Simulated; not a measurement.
# GaH5N2O: trial inputs and their diagnosis

Aim: try 3 inputs for GaH5N2O as typed, read how each ends, and find what has to change.

Program: an electronic-structure code, Gaussian basis. Level of theory: the settings change from run to run. These are calculated values, not measurements.

## (1) The geometry

The geometry comes from an earlier relaxation with PBE0-D4 in a triple-zeta def2 set; it is a stationary point, not always the lowest conformer.

SMILES `[NH2][Ga]([NH2])[OH]`, 9 atoms, charge 0, spin multiplicity 1.

Atoms are counted from 1 here; the program's logs count them from 0.

Bond lengths: N1–Ga2 1.814 Å, N1–H5 1.007 Å, N1–H6 1.006 Å, Ga2–N3 1.821 Å, Ga2–O4 1.788 Å, N3–H7 1.006 Å, N3–H8 1.007 Å, O4–H9 0.958 Å. Angles: Ga2–N1–H5 118.9°, Ga2–N1–H6 121.1°, H5–N1–H6 111.0°, N1–Ga2–N3 123.6°, N1–Ga2–O4 115.3°, N3–Ga2–O4 121.0°, Ga2–N3–H7 120.7°, Ga2–N3–H8 120.4°, H7–N3–H8 110.6°, Ga2–O4–H9 114.4°.

Coordinates:

```xyz
9
GaH5N2O
N     0.0397    1.5553   -0.8809
Ga    0.2394    0.0056    0.0399
N    -1.1395   -1.1133    0.4419
O     1.9117   -0.3723    0.5490
H     0.7818    2.2353   -0.8554
H    -0.8579    2.0031   -0.9570
H    -0.9650   -2.0695    0.7030
H    -2.0175   -1.0342   -0.0442
H     2.0071   -1.2101    1.0038
```

## (2) Input 1

in.yaml

```yaml
crystal:
  periodic: [false, false, false]
  atoms:
    - {symbol: N, position_ang: [0.039745, 1.555321, -0.880885]}
    - {symbol: Ga, position_ang: [0.239400, 0.005564, 0.039909]}
    - {symbol: N, position_ang: [-1.139454, -1.113283, 0.441867]}
    - {symbol: O, position_ang: [1.911729, -0.372254, 0.548953]}
    - {symbol: H, position_ang: [0.781798, 2.235273, -0.855350]}
    - {symbol: H, position_ang: [-0.857858, 2.003099, -0.957039]}
    - {symbol: H, position_ang: [-0.965004, -2.069477, 0.703013]}
    - {symbol: H, position_ang: [-2.017480, -1.034175, -0.044237]}
    - {symbol: H, position_ang: [2.007124, -1.210078, 1.003768]}
basis:
  gaussian: {orbitals: aug-cc-pVTZ}
total_charge: 1
magnetization: {spin_polarized: true, initial_magnetization: 1}
hamiltonian: {xc: {name: B97M-V}}
accuracy: high
scf: {max_iter: 3}
```

The run is started by

```sh
dft run in.yaml --threads 4 --pin off --events-out ev --progress --plain --max-ram 10444MiB
```

The log of the run:

```text
Error: invalid value for `basis.gaussian`: such a run doesn't read scf.max_iter; remove what it names
```

Wall time 0.05 s (4 threads of Arm Neoverse V2, shared host).

**Diagnosis.** Refused before any calculation. The input holds a key that doesn't belong there. It also asks for charge 1 and multiplicity 2, another species or state than the molecule above. To mend it, remove the key, or spell it as the input reference has it, and set charge and spin to those of the species named.

## (3) Input 2

in.yaml

```yaml
crystal:
  periodic: [false, false, false]
  atoms:
    - {symbol: N, position_ang: [0.039745, 1.555321, -0.880885]}
    - {symbol: Ga, position_ang: [0.239400, 0.005564, 0.039909]}
    - {symbol: N, position_ang: [-1.139454, -1.113283, 0.441867]}
    - {symbol: O, position_ang: [1.911729, -0.372254, 0.548953]}
    - {symbol: H, position_ang: [0.781798, 2.235273, -0.855350]}
    - {symbol: H, position_ang: [-0.857858, 2.003099, -0.957039]}
    - {symbol: H, position_ang: [-0.965004, -2.069477, 0.703013]}
    - {symbol: H, position_ang: [-2.017480, -1.034175, -0.044237]}
    - {symbol: H, position_ang: [2.007124, -1.210078, 1.003768]}
basis:
  gaussian: {orbitals: def2-TZVPD, final_grid: {core_spheres: 20, valence_spheres: 16, degree: 47}}
total_charge: -2
hamiltonian: {xc: {name: PBEsol}}
```

The command is unchanged.

The log of the run:

```text
Functional definition: PBEsol
  name "PBEsol"
  cite "Perdew et al., Phys. Rev. Lett. 100, 136406 (2008) doi:10.1103/PhysRevLett.100.136406"
  cite "Perdew, Burke & Ernzerhof, Phys. Rev. Lett. 77, 3865 (1996) doi:10.1103/PhysRevLett.77.3865"
  parent pbesol
  exchange = pbesol_x
  correlation = pbesol_c
1173 factors; their error is unknown
mean field evaluation 1: about -57410.0202 eV, gradient 6.4e1 eV
mean field evaluation 2: about -57384.4166 eV, gradient 1.4e2 eV
mean field evaluation 4: about -57415.6858 eV, gradient 1.1e1 eV
mean field evaluation 8: about -57415.9361 eV, gradient 1.1e-1 eV
mean field evaluation 16: about -57415.8999 eV, gradient 2.1e-3 eV
a density is far from that of the atoms, so the factors are made again for it
1541 factors; integrals over basis functions are off by at most 1.5e-3 eV
mean field -57415.89956622 eV, -2109.9953911639 hartree, gradient 1.4e-5 eV, S^2 0.000000; 0 other end points of the search recorded, 0 dependent functions left out
reference -57415.89959738 eV, -2109.9953923092 hartree; 30, 30 occupied and 183, 183 virtual orbitals, 1541 factors
Total energy: -57415.89959738 eV, -2109.9953923092 hartree
```

Wall time 8 s (4 threads of Arm Neoverse V2, shared host); peak memory 0.53 GiB.

**Diagnosis.** The run converged, but a converged run isn't a right one. The charge is far from anything that the molecule holds. It asks for charge -2; the species has 0. Its energy belongs to another ion. Cure: type the charge that the molecule really has.

## (4) Input 3

in.yaml

```yaml
crystal:
  periodic: [false, false, false]
  atoms:
    - {symbol: N, position_ang: [0.039745, 1.555321, -0.880885]}
    - {symbol: Ga, position_ang: [0.239400, 0.005564, 0.039909]}
    - {symbol: N, position_ang: [-1.139454, -1.113283, 0.441867]}
    - {symbol: O, position_ang: [1.911729, -0.372254, 0.548953]}
    - {symbol: H, position_ang: [0.781798, 2.235273, -0.855350]}
    - {symbol: H, position_ang: [-0.857858, 2.003099, -0.957039]}
    - {symbol: H, position_ang: [-0.965004, -2.069477, 0.703013]}
    - {symbol: H, position_ang: [-2.017480, -1.034175, -0.044237]}
    - {symbol: Xx, position_ang: [2.007124, -1.210078, 1.003768]}
basis:
  gaussian: {orbitals: STO-3G}
hamiltonian: {xc: {name: HF}}
correlation: {method: ccsd}
```

The command is unchanged.

The log of the run:

```text
Error: YAML parse error: error: line 12 column 16: `Xx` is not an element symbol (H … Og, case-exact)
  --> <input>:12:16
   |
10 |     - {symbol: H, position_ang: [-0.965004, -2.069477, 0.703013]}
11 |     - {symbol: H, position_ang: [-2.017480, -1.034175, -0.044237]}
12 |     - {symbol: Xx, position_ang: [2.007124, -1.210078, 1.003768]}
   |                ^ `Xx` is not an element symbol (H … Og, case-exact)
13 | basis:
14 |   gaussian: {orbitals: STO-3G}
   |
```

Wall time 0.05 s (4 threads of Arm Neoverse V2, shared host).

**Diagnosis.** The program refused the input. An element symbol is wrong. To mend it, correct the symbol.

## (5) Summary

| input | level | ended | cause | time |
| --- | --- | --- | --- | --- |
| 1 | B97M-V/aug-cc-pVTZ | refused | the input holds a key that doesn't belong there | 0.05 s |
| 2 | PBEsol/def2-TZVPD | converged | the charge is far from anything that the molecule holds | 8 s |
| 3 | CCSD/STO-3G | refused | an element symbol is wrong | 0.05 s |

**Reading.** 2 refused, 1 converged. A refusal costs next to no computing time. The dangerous case is the input that converges on a wrong geometry, charge, spin, basis or grid: often only a look at the input shows it.
